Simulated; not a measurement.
Program: an electronic-structure code.

input.yaml

```yaml
crystal:
  lattice:
    - [9.241886, 0.0, 0.0]
    - [4.620943, 8.003708, 0.0]
    - [0.0, 0.0, 20.43246]
  atoms:
    - { symbol: Rb, position: [0.0, 0.0, 0.0489417] }
    - { symbol: Cl, position: [0.34362368, 0.85236533, 0.12222138] }
    - { symbol: Rb, position: [0.0, 0.5, 0.0489417] }
    - { symbol: Cl, position: [0.3657267, 0.32521516, 0.11995816] }
    - { symbol: Rb, position: [0.5, 0.0, 0.0489417] }
    - { symbol: Cl, position: [0.80954255, 0.76398553, 0.14052035] }
    - { symbol: Rb, position: [0.5, 0.5, 0.0489417] }
    - { symbol: Cl, position: [0.81828052, 0.36998184, 0.09507753] }
    - { symbol: Rb, position: [0.70400508, 0.67657531, 0.279786] }
    - { symbol: Cl, position: [0.99248974, 0.40808517, 0.35695077] }
    - { symbol: Rb, position: [0.66125726, 0.21232309, 0.2243072] }
    - { symbol: Cl, position: [0.92596455, -0.03295605, 0.30237835] }
    - { symbol: Rb, position: [0.18277079, 0.6793362, 0.24320686] }
    - { symbol: Cl, position: [0.50994532, 0.58035867, 0.33407693] }
    - { symbol: Rb, position: [0.21930752, -0.06982388, 0.37283479] }
    - { symbol: Cl, position: [0.42982904, 1.06457328, 0.30010379] }
    - { symbol: Rb, position: [0.34315451, 0.30979255, 0.41752092] }
    - { symbol: Cl, position: [0.72897355, 0.24249714, 0.46772652] }
    - { symbol: Rb, position: [0.36516005, 0.76787246, 0.53442258] }
    - { symbol: Cl, position: [0.66710262, 0.68304087, 0.58982961] }
    - { symbol: Rb, position: [0.95248319, 0.38815193, 0.52906451] }
    - { symbol: Cl, position: [0.32515107, 0.12116132, 0.53842158] }
    - { symbol: Rb, position: [0.74344176, 0.90930681, 0.48977687] }
    - { symbol: Cl, position: [0.09871561, 0.66213367, 0.51468568] }
    - { symbol: F, position: [0.79357813, 0.65785446, 0.7207527] }
    - { symbol: H, position: [0.77192591, 0.65504182, 0.67442033] }
basis:
  ecutwfc: 420.0
kpoints:
  mp_grid: { grid: [2, 2, 1] }
hamiltonian:
  xc: pbesol
scf:
  occupations: { method: fermi_dirac, width: 0.05 }
  lower_state_search: "off"
  max_iter: 5
md:
  timestep: 0.5
  n_steps: 25
  ensemble: nvt_langevin
  temperature: 2400.0
  initial_velocities: maxwell_boltzmann
  seed: 207064
  friction: 0.05
  constraints: [{ sites: [0, 2, 4, 6] }]
```

Launched with:

```bash
$ dft run input.yaml --threads 4 --pin off --max-ram 10240MiB --backend cpu --events-out ev --progress --plain --runs-dir out
```

Problem. What happens when this is run?

Solution. The calculation stopped without meeting its thresholds.

```
[...]
Error: did not converge after 5 iterations: dr2 = 1.95e-1 (threshold 2.60e-8), under the density mixer `msr1`, which `scf.mixing.algorithm: auto` chose by the deck's other keys (type `scf.mixing.algorithm: msr1` to keep it); raise `scf.max_iter`, which need not help a stalled SCF, or adjust the mixing (`scf.mixing`) or, under a smearing, its width (`scf.occupations.width`, in either direction: another width is another result); this run sums exchange and correlation on more points than the dense …
```

Cost: the PBEsol dynamics run behind this (26 atoms in its input) lasted 4.8 s of wall time on 4 threads of Intel Xeon 6975P-C (Granite Rapids), with a peak memory of 3.5 GiB. The host was shared, and the program was a development build.
